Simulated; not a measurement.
# CH₆ClNOSi: one molecule under many settings, part 2 of 2

Gaussian basis; the settings change from run to run. Earlier steps stand in the parts before.

**7. PBE-QIDH/def2-TZVPD**

This run has charge +1, multiplicity 2.

Input file in.yaml:

```yaml
crystal:
  periodic: [false, false, false]
  atoms:
    - {symbol: C, position_ang: [-1.201376, 1.472205, -0.166385]}
    - {symbol: O, position_ang: [-0.495651, 0.323170, -0.581228]}
    - {symbol: Si, position_ang: [0.460734, -0.566620, 0.395780]}
    - {symbol: N, position_ang: [1.212022, -1.847029, -0.411201]}
    - {symbol: Cl, position_ang: [1.933562, 0.671553, 1.129690]}
    - {symbol: H, position_ang: [-0.513816, 2.282844, 0.093643]}
    - {symbol: H, position_ang: [-1.839264, 1.261906, 0.699714]}
    - {symbol: H, position_ang: [-1.834462, 1.797906, -0.992775]}
    - {symbol: H, position_ang: [-0.330930, -1.080366, 1.534573]}
    - {symbol: H, position_ang: [0.700016, -2.685100, -0.632477]}
    - {symbol: H, position_ang: [1.974566, -1.687568, -1.048733]}
basis:
  gaussian: {orbitals: def2-TZVPD}
total_charge: 1
magnetization: {spin_polarized: true, initial_magnetization: 1}
hamiltonian: {xc: {name: PBE-QIDH}}
output: {forces: true}
```

The run is started by

```
dft run in.yaml --threads 4 --pin off --events-out ev --progress --plain --max-ram 10444MiB
```

What it wrote, shortened:

```text
Functional definition: PBE-QIDH
  name "PBE-QIDH"
  cite "Brémond, Sancho-García, Pérez-Jiménez & Adamo, J. Chem. Phys. 141, 031101 (2014) doi:10.1063/1.4890314"
  cite "Perdew, Burke & Ernzerhof, Phys. Rev. Lett. 77, 3865 (1996) doi:10.1103/PhysRevLett.77.3865"
[...]
1710 factors; integrals over basis functions are off by at most 1.1e-3 eV
[...]
mean field -25041.01754493 eV, -920.2404213650 hartree, gradient 2.1e-6 eV, S^2 0.756245; 2 other end points of the search recorded, 0 dependent functions left out
13 core orbitals not correlated: weight in the atoms' cores, before any rotation towards them, 1.000 or more for the frozen orbitals, at most 0.000 for the correlated occupied ones
reference -25041.01756292 eV, -920.2404220260 hartree; 16, 15 occupied and 228, 229 virtual orbitals, 1710 factors
second order -26.42475150 eV of doubles, -0.00000000 eV of singles
[...]
Atom 1 at    -0.495651     0.323170    -0.581228 Å, force     1.521912    -2.119998    -0.075589 eV/Å
Atom 2 at     0.460734    -0.566620     0.395780 Å, force    -2.515162     5.683843     3.175748 eV/Å
Atom 3 at     1.212022    -1.847029    -0.411201 Å, force     0.517602    -1.474287    -2.393596 eV/Å
Atom 4 at     1.933562     0.671553     1.129690 Å, force    -0.396620    -1.113366    -0.519180 eV/Å
Atom 5 at    -0.513816     2.282844     0.093643 Å, force    -0.062159    -0.239674    -0.106149 eV/Å
Atom 6 at    -1.839264     1.261906     0.699714 Å, force     0.163528    -0.059177    -0.205228 eV/Å
Atom 7 at    -1.834462     1.797906    -0.992775 Å, force     0.190850    -0.166652     0.121569 eV/Å
Atom 8 at    -0.330930    -1.080366     1.534573 Å, force     0.392506    -0.434024    -0.338282 eV/Å
Atom 9 at     0.700016    -2.685100    -0.632477 Å, force    -0.069774    -0.913958     0.152212 eV/Å
Atom 10 at     1.974566    -1.687568    -1.048733 Å, force     0.887090    -0.102090    -0.188162 eV/Å
Dipole moment:     0.125680    -1.320276    -0.558530 e Å
```

Wall time 55 s (4 threads of Arm Neoverse V1, shared host); peak memory 1.4 GiB.

Largest force 6.980 eV/Å, ⟨S²⟩ 0.756.

**8. B2PLYP/x2c-TZVPPall**

This run has density fitting with def2-universal-jkfit, relativity set to scalar.

Changes to in.yaml since step 7:

```diff
@@ -15,6 +15,4 @@
 basis:
-  gaussian: {orbitals: def2-TZVPD}
-total_charge: 1
-magnetization: {spin_polarized: true, initial_magnetization: 1}
-hamiltonian: {xc: {name: PBE-QIDH}}
+  gaussian: {orbitals: x2c-TZVPPall, fitting: {mean_field: def2-universal-jkfit}}
+hamiltonian: {xc: {name: B2PLYP}, pseudopotentials: {relativity: scalar}}
 output: {forces: true}
```

Same command.

What it wrote, shortened:

```text
Functional definition: B2PLYP
  name "B2PLYP"
  cite "Grimme, J. Chem. Phys. 124, 034108 (2006) doi:10.1063/1.2148954"
  cite "Becke, Phys. Rev. A 38, 3098 (1988) doi:10.1103/PhysRevA.38.3098"
  cite "Lee, Yang & Parr, Phys. Rev. B 37, 785 (1988) doi:10.1103/PhysRevB.37.785"
[...]
593 factors; integrals over basis functions are off by at most 1.4e0 eV
[...]
mean field -25117.44766452 eV, -923.0491764535 hartree, gradient 9.5e-6 eV, S^2 0.000000; 0 other end points of the search recorded, 0 dependent functions left out
13 core orbitals not correlated: weight in the atoms' cores, before any rotation towards them, 1.000 or more for the frozen orbitals, at most 0.000 for the correlated occupied ones
reference -25117.44784786 eV, -923.0491831914 hartree; 16, 16 occupied and 232, 232 virtual orbitals, 593 factors
second order -30.61905050 eV of doubles, -0.00000000 eV of singles
[...]
Atom 1 at    -0.495651     0.323170    -0.581228 Å, force     0.092993    -0.204083    -0.126474 eV/Å
Atom 2 at     0.460734    -0.566620     0.395780 Å, force    -0.136566    -0.098539     0.177153 eV/Å
Atom 3 at     1.212022    -1.847029    -0.411201 Å, force     0.043152    -0.097571    -0.049801 eV/Å
Atom 4 at     1.933562     0.671553     1.129690 Å, force     0.087843     0.064560     0.053298 eV/Å
Atom 5 at    -0.513816     2.282844     0.093643 Å, force    -0.087479    -0.100431    -0.034059 eV/Å
Atom 6 at    -1.839264     1.261906     0.699714 Å, force     0.074763     0.024256    -0.103300 eV/Å
Atom 7 at    -1.834462     1.797906    -0.992775 Å, force     0.077132    -0.040869     0.104630 eV/Å
Atom 8 at    -0.330930    -1.080366     1.534573 Å, force     0.098967     0.056293    -0.142196 eV/Å
Atom 9 at     0.700016    -2.685100    -0.632477 Å, force     0.045975     0.037727    -0.012727 eV/Å
Atom 10 at     1.974566    -1.687568    -1.048733 Å, force    -0.049362    -0.035412     0.024028 eV/Å
Dipole moment:    -0.232191    -0.146076    -0.198606 e Å
```

It took 10 s on 4 threads of Arm Neoverse V1, shared host; peak memory 0.66 GiB.

Largest force 0.478 eV/Å, dipole 1.63 D.

**9. wPBEh/aug-pcseg-2**

Set apart from the defaults: coordinates scaled by 1.12.

Input file in.yaml:

```yaml
crystal:
  periodic: [false, false, false]
  atoms:
    - {symbol: C, position_ang: [-1.345541, 1.648869, -0.186351]}
    - {symbol: O, position_ang: [-0.555129, 0.361950, -0.650975]}
    - {symbol: Si, position_ang: [0.516022, -0.634614, 0.443274]}
    - {symbol: N, position_ang: [1.357465, -2.068673, -0.460546]}
    - {symbol: Cl, position_ang: [2.165590, 0.752140, 1.265253]}
    - {symbol: H, position_ang: [-0.575474, 2.556786, 0.104881]}
    - {symbol: H, position_ang: [-2.059976, 1.413335, 0.783679]}
    - {symbol: H, position_ang: [-2.054597, 2.013654, -1.111908]}
    - {symbol: H, position_ang: [-0.370642, -1.210010, 1.718721]}
    - {symbol: H, position_ang: [0.784017, -3.007312, -0.708374]}
    - {symbol: H, position_ang: [2.211514, -1.890077, -1.174581]}
basis:
  gaussian: {orbitals: aug-pcseg-2}
hamiltonian: {xc: {name: wPBEh}}
```

The command is unchanged.

What it wrote, shortened:

```text
Functional definition: wPBEh
  name "wPBEh"
  cite "Heyd, Scuseria & Ernzerhof, J. Chem. Phys. 118, 8207 (2003) doi:10.1063/1.1564060"
  cite "Krukau, Vydrov, Izmaylov & Scuseria, J. Chem. Phys. 125, 224106 (2006) doi:10.1063/1.2404663"
  cite "Heyd & Scuseria, J. Chem. Phys. 120, 7274 (2004) doi:10.1063/1.1668634"
  cite "Ernzerhof & Perdew, J. Chem. Phys. 109, 3313 (1998) doi:10.1063/1.476928"
  cite "Perdew, Burke & Ernzerhof, Phys. Rev. Lett. 77, 3865 (1996) doi:10.1103/PhysRevLett.77.3865"
  parent pbe
[...]
1638 factors; their error is unknown
202 factors; integrals over basis functions are off by at most 2.3e-6 eV
[...]
mean field -25063.98917785 eV, -921.0846133040 hartree, gradient 6.7e-5 eV, S^2 0.000000; 0 other end points of the search recorded, 0 dependent functions left out
reference -25063.98925467 eV, -921.0846161270 hartree; 29, 29 occupied and 347, 347 virtual orbitals, 1638 factors
Total energy: -25063.98925467 eV, -921.0846161270 hartree
```

It took 7.5 s on 4 threads of Arm Neoverse V1, shared host; peak memory 1.1 GiB.

**10. wB97X/ANO-RCC-VTZP**

Input file in.yaml:

```yaml
crystal:
  periodic: [false, false, false]
  atoms:
    - {symbol: C, position_ang: [-1.201376, 1.472205, -0.166385]}
    - {symbol: O, position_ang: [-0.495651, 0.323170, -0.581228]}
    - {symbol: Si, position_ang: [0.460734, -0.566620, 0.395780]}
    - {symbol: N, position_ang: [1.212022, -1.847029, -0.411201]}
    - {symbol: Cl, position_ang: [1.933562, 0.671553, 1.129690]}
    - {symbol: H, position_ang: [-0.513816, 2.282844, 0.093643]}
    - {symbol: H, position_ang: [-1.839264, 1.261906, 0.699714]}
    - {symbol: H, position_ang: [-1.834462, 1.797906, -0.992775]}
    - {symbol: H, position_ang: [-0.330930, -1.080366, 1.534573]}
    - {symbol: H, position_ang: [0.700016, -2.685100, -0.632477]}
    - {symbol: H, position_ang: [1.974566, -1.687568, -1.048733]}
basis:
  gaussian: {orbitals: ANO-RCC-VTZP}
hamiltonian: {xc: {name: wB97X}}
```

The command is unchanged.

What it wrote, shortened:

```text
Functional definition: wB97X
  name "wB97X"
  cite "Chai & Head-Gordon, J. Chem. Phys. 128, 084106 (2008) doi:10.1063/1.2834918"
  cite "Becke, J. Chem. Phys. 107, 8554 (1997) doi:10.1063/1.475007"
[...]
  # The coefficients of nought are those of the uniform gas.
[...]
      + exact_x_lr(omega)
[...]
      + integral(e_c_pw_opposite_spin*poly(b97_u_opposite, 1, cos1, cos2, cos3, cos4))
1696 factors; their error is unknown
445 factors; integrals over basis functions are off by at most 8.1e-6 eV
[...]
mean field -25135.37497906 eV, -923.7079931113 hartree, gradient 3.0e-5 eV, S^2 0.000000; 0 other end points of the search recorded, 0 dependent functions left out
reference -25135.37492272 eV, -923.7079910408 hartree; 29, 29 occupied and 213, 213 virtual orbitals, 1696 factors
Total energy: -25135.37492272 eV, -923.7079910408 hartree
Relativity: scalar
```

Run time: 15 s. Hardware: 4 threads of Arm Neoverse V1, shared host; peak memory 0.86 GiB.

**11. The runs in one table**

```csv
level,charge,multiplicity,geometry,functions,energy (eV),time
SVWN5/def2-TZVPP,0,1,"relaxed, point charge",261,-24969.793,1.4 s
revPBE/def2-TZVPD,-1,2,relaxed,257,-25072.308,35 s
B2PLYP/aug-cc-pVDZ,0,1,relaxed,177,-25064.288,12 s
wB97/6-31++G**,0,1,relaxed,139,-25073.680,20 s
BHLYP/STO-3G,0,1,shaken,39,-24808.623,0.65 s
PBE-QIDH/def2-TZVPD,1,2,relaxed,257,-25049.826,55 s
B2PLYP/x2c-TZVPPall,0,1,relaxed,261,-25125.715,10 s
wPBEh/aug-pcseg-2,0,1,scaled,376,-25063.989,7.5 s
wB97X/ANO-RCC-VTZP,0,1,relaxed,242,-25135.375,15 s
```

**12. What came out**

What follows sums up all 2 parts.

```
                                         quantity                      value
                                             runs                          9
                                         quickest       BHLYP/STO-3G, 0.65 s
                                          slowest  PBE-QIDH/def2-TZVPD, 55 s
spread of total energies, same state and geometry                    71.1 eV
                  dipole, same state and geometry             1.63 to 1.93 D
```

What this shows: Run time spans a factor of 85, from BHLYP/STO-3G to PBE-QIDH/def2-TZVPD. The jobs differ in tasks and options as well as level. Total energies at one charge and spin differ by 71 eV between levels, so only differences within one level mean anything. Some of these runs are scalar-relativistic and others not, which shifts the totals of all-electron atoms past neon by eV; core potentials, where a basis has them, take the core out of the total altogether. At the PBE0-D4/def2-TZVP geometry and in the same state, runs without warnings or point charges leave forces up to 1.30 eV/Å (B2PLYP/aug-cc-pVDZ), against 96.3 eV/Å where the atoms were moved. At that geometry and state the dipole changes by 19 % between the lowest and highest value.
